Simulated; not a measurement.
# Hf (P6_3/mmc): probes of nuclei, edges and cores

Aim: for Hf (P6_3/mmc) in the cell below, make these runs: field gradients and densities at the nuclei; the cell as listed in the source.

Computed with an electronic-structure code (DFT r²SCAN, scalar-relativistic, plane waves, PAW, unless a step's input says otherwise).

**1. The structure to begin with**

Symmetry: P6_3/mmc, No. 194, hexagonal system. Conventional cell: a = 3.198 Å, b = 3.198 Å, c = 5.051 Å, α = 90.00°, β = 90.00°, γ = 120.00°. Hf (site symmetry -6m2) has 12 Hf at 3.13 to 3.20 Å as nearest neighbours.

Structure file:

```
Hf
1.0
     3.19788    0.00000    0.00000
    -1.59894    2.76945    0.00000
     0.00000    0.00000    5.05095
Hf
2
Cartesian
  0.0000 1.8463 1.2627
  1.5989 0.9231 3.7882
```

An earlier run at r²SCAN left this cell at 22.366 Å³/atom and 0.00 GPa (16×16×10 mesh).

**2. Field gradients and densities at the nuclei**

File input.yaml:

```yaml
crystal:
  lattice:
    - [3.1978806519, 0.0, 0.0]
    - [-1.598940326, 2.7694458828, 0.0]
    - [0.0, 0.0, 5.0509477737]
  atoms:
    - { symbol: Hf, position: [0.3333333333, 0.6666666667, 0.25] }
    - { symbol: Hf, position: [0.6666666667, 0.3333333333, 0.75] }
basis:
  ecutwfc: 500
  ecutrho_ratio: 4
kpoints:
  mp_grid: { grid: [16, 16, 10] }
hamiltonian:
  xc: r2scan
scf:
  occupations: { method: gaussian, width: 0.05 }
output:
  forces: true
  stress: true
  eigenvalues: true
  efg: { contact_densities: true, quadrupole_moments_barn: { Hf: 3.365 } }
```

Launch:

```
> dft run input.yaml --threads 1 --pin off --max-ram 2560MiB --backend cpu --events-out ev --progress --plain --runs-dir out
```

Output (excerpt; [...] marks lines left out):

```text
Warning: RAYON_NUM_THREADS=1 ignored (pool sized by the plan → 1); use --threads N
Hf: output.efg is read without spin–orbit coupling, which moves field gradients at and beside such atoms by some per cent and up to a factor of two; PAW files take it under magnetization.noncollinear and magnetization.spin_orbit
[...]
Pseudopotentials: kind: paw
Pseudopotential: Hf, paw, valence charge 26, recommended cutoff 500 eV (meta_gga), Hf.paw
Functional definition: r2SCAN
[...]
Crystal: 2 atoms, lattice volume = 44.733 Å³
Basis set: ecut = 500 eV, 1117 PW (Γ), exchange–correlation on 96×96×160 points (64 copies of the dense FFT grid, shifted against one another)
Bands: 32, of which v1, the nominal top of the filled ones, is band 26 counted from 1 (25 counted from 0)
Symmetry: 24 space group operations
Space group: P63/mmc (ITA 194), of the structure as read, at distance tolerance 3.5e-5 Å
k-points: 180 of 2560
[...]
SCF iter   1: F=—  HF=-31466.107984 eV  |F-HF|=—  |Δ(HF+E_count)|=         —  Δρ=9.03e-3  dr2=1.93e-2  dr2_τ=3.50e-2  ethr=1.77e-3  ⟨swp⟩=3.8  Hψ=18607  notcnv=0
[...]
SCF iter   7: F=-31466.125818 eV  HF=-31466.125818 eV  |F-HF|=1.01e-8  |Δ(HF+E_count)|=   8.11e-8  Δρ=8.67e-6  dr2=3.63e-8  dr2_τ=9.54e-10  ethr=1.92e-10  ⟨swp⟩=7.3  Hψ=24861  notcnv=0
[...]
SCF converged after 7 iterations
Free energy (F): -31466.125818 eV
[...]
E sigma→0 (E₀):  -31466.125225 eV
Entropy (-TS):   -0.001186 eV (-0.593 meV/atom)
Fermi energy:    19.859769 eV
[...]
--- Forces (eV/Å), atoms counted from 1 ---
  atom   1  Hf     0.00000000    -0.00000000     0.00000000
  atom   2  Hf     0.00000000     0.00000000     0.00000000
[...]
--- Stress (GPa, compression-positive) ---
       -0.002589       0.000000       0.000000
        0.000000      -0.002589       0.000000
        0.000000       0.000000       0.002174
  P = ⅓ Tr σ = -0.0010 GPa (-0.010 kbar)
--- PAW observables at the nuclei: V_zz in 10²¹ V/m², potentials from the cell's mean, atoms counted from 1 ---
  atom   1  Hf V_zz =    +8.582652   η = 0.0000   by run symmetry: allowed   C_q = +698.3304 MHz
            electrostatic potential = -14184.530081 V   contact ρ = 7525144.153563 e/Å³
  atom   2  Hf V_zz =    +8.582652   η = 0.0000   by run symmetry: allowed   C_q = +698.3304 MHz
            electrostatic potential = -14184.530081 V   contact ρ = 7525144.153563 e/Å³
--- Band table (eV; the first three rows and the last of 180) ---
[...]
```

It took 26 s on 1 thread of Intel Xeon Platinum 8259CL at 2.50GHz (Skylake/Cascade Lake), shared host; peak memory 0.65 GiB.

Read off: volume 22.366 Å³/atom, pressure 0.00 GPa, a metal on this mesh.

```tsv
site	Vzz (10²¹ V/m²)	η	isotope	CQ (MHz)
Hf1	8.583	0.00	177Hf	698.33
Hf2	8.583	0.00	177Hf	698.33
```

**3. The cell as listed in the source**

Changes to input.yaml since step 2:

```diff
@@ -2,5 +2,5 @@
   lattice:
-    - [3.1978806519, 0.0, 0.0]
-    - [-1.598940326, 2.7694458828, 0.0]
-    - [0.0, 0.0, 5.0509477737]
+    - [3.1967, 0.0, 0.0]
+    - [-1.59835, 2.7684234083, 0.0]
+    - [0.0, 0.0, 5.0578]
   atoms:
@@ -21,2 +21,3 @@
   eigenvalues: true
+  populations: true
   efg: { contact_densities: true, quadrupole_moments_barn: { Hf: 3.365 } }
```

Launch:

```
> dft run input.yaml --threads 1 --pin off --max-ram 2560MiB --backend cpu --events-out ev --progress --plain --runs-dir out
```

Output (excerpt; [...] marks lines left out):

```text
Warning: RAYON_NUM_THREADS=1 ignored (pool sized by the plan → 1); use --threads N
Hf: output.efg is read without spin–orbit coupling, which moves field gradients at and beside such atoms by some per cent and up to a factor of two; PAW files take it under magnetization.noncollinear and magnetization.spin_orbit
[...]
[... 3 set-up lines as earlier in the session ...]
[...]
Crystal: 2 atoms, lattice volume = 44.761 Å³
Basis set: ecut = 500 eV, 1117 PW (Γ), exchange–correlation on 96×96×160 points (64 copies of the dense FFT grid, shifted against one another)
Bands: 32, of which v1, the nominal top of the filled ones, is band 26 counted from 1 (25 counted from 0)
[... 1 set-up line as earlier in the session ...]
Space group: P63/mmc (ITA 194), of the structure as read, at distance tolerance 3.6e-5 Å
k-points: 180 of 2560
[...]
--- Forces (eV/Å), atoms counted from 1 ---
  atom   1  Hf     0.00000000    -0.00000000    -0.00000000
  atom   2  Hf    -0.00000000     0.00000000     0.00000000
[...]
--- Stress (GPa, compression-positive) ---
        0.010230       0.000000      -0.000000
        0.000000       0.010230      -0.000000
       -0.000000      -0.000000      -0.235506
  P = ⅓ Tr σ = -0.0717 GPa (-0.717 kbar)
--- PAW observables at the nuclei: V_zz in 10²¹ V/m², potentials from the cell's mean, atoms counted from 1 ---
  atom   1  Hf V_zz =    +8.405690   η = 0.0000   by run symmetry: allowed   C_q = +683.9318 MHz
            electrostatic potential = -14184.514977 V   contact ρ = 7525143.968850 e/Å³
  atom   2  Hf V_zz =    +8.405690   η = 0.0000   by run symmetry: allowed   C_q = +683.9318 MHz
            electrostatic potential = -14184.514977 V   contact ρ = 7525143.968850 e/Å³
--- Band table (eV; the first three rows and the last of 180) ---
[...]
--- Löwdin populations: 2 sites ---
  site symbol       q [e]
     0     Hf     25.9054
     1     Hf     25.9054
  spilling = 0.003637 (of n_electrons = 52.000000)
```

It took 30 s on 1 thread of Intel Xeon Platinum 8259CL at 2.50GHz (Skylake/Cascade Lake), shared host; peak memory 0.63 GiB.

This gives: volume 22.380 Å³/atom, pressure -0.07 GPa, no gap.

```tsv
site	Vzz (10²¹ V/m²)	η	isotope	CQ (MHz)
Hf1	8.406	0.00	177Hf	683.93
Hf2	8.406	0.00	177Hf	683.93
```

**4. What came out**

| quantity | value |
| --- | --- |
| largest field gradient | 8.58 × 10²¹ V/m² at Hf1 |
| largest field gradient (listed cell) | 8.41 × 10²¹ V/m² at Hf1 |
| pressure at the listed cell | -0.1 GPa |

In words: The listed cell is at this level's equilibrium volume within 0.3 GPa. Spin–orbit coupling is left out, though the cell holds Hf; in elements this heavy it can shift levels and gaps by tenths of an eV.
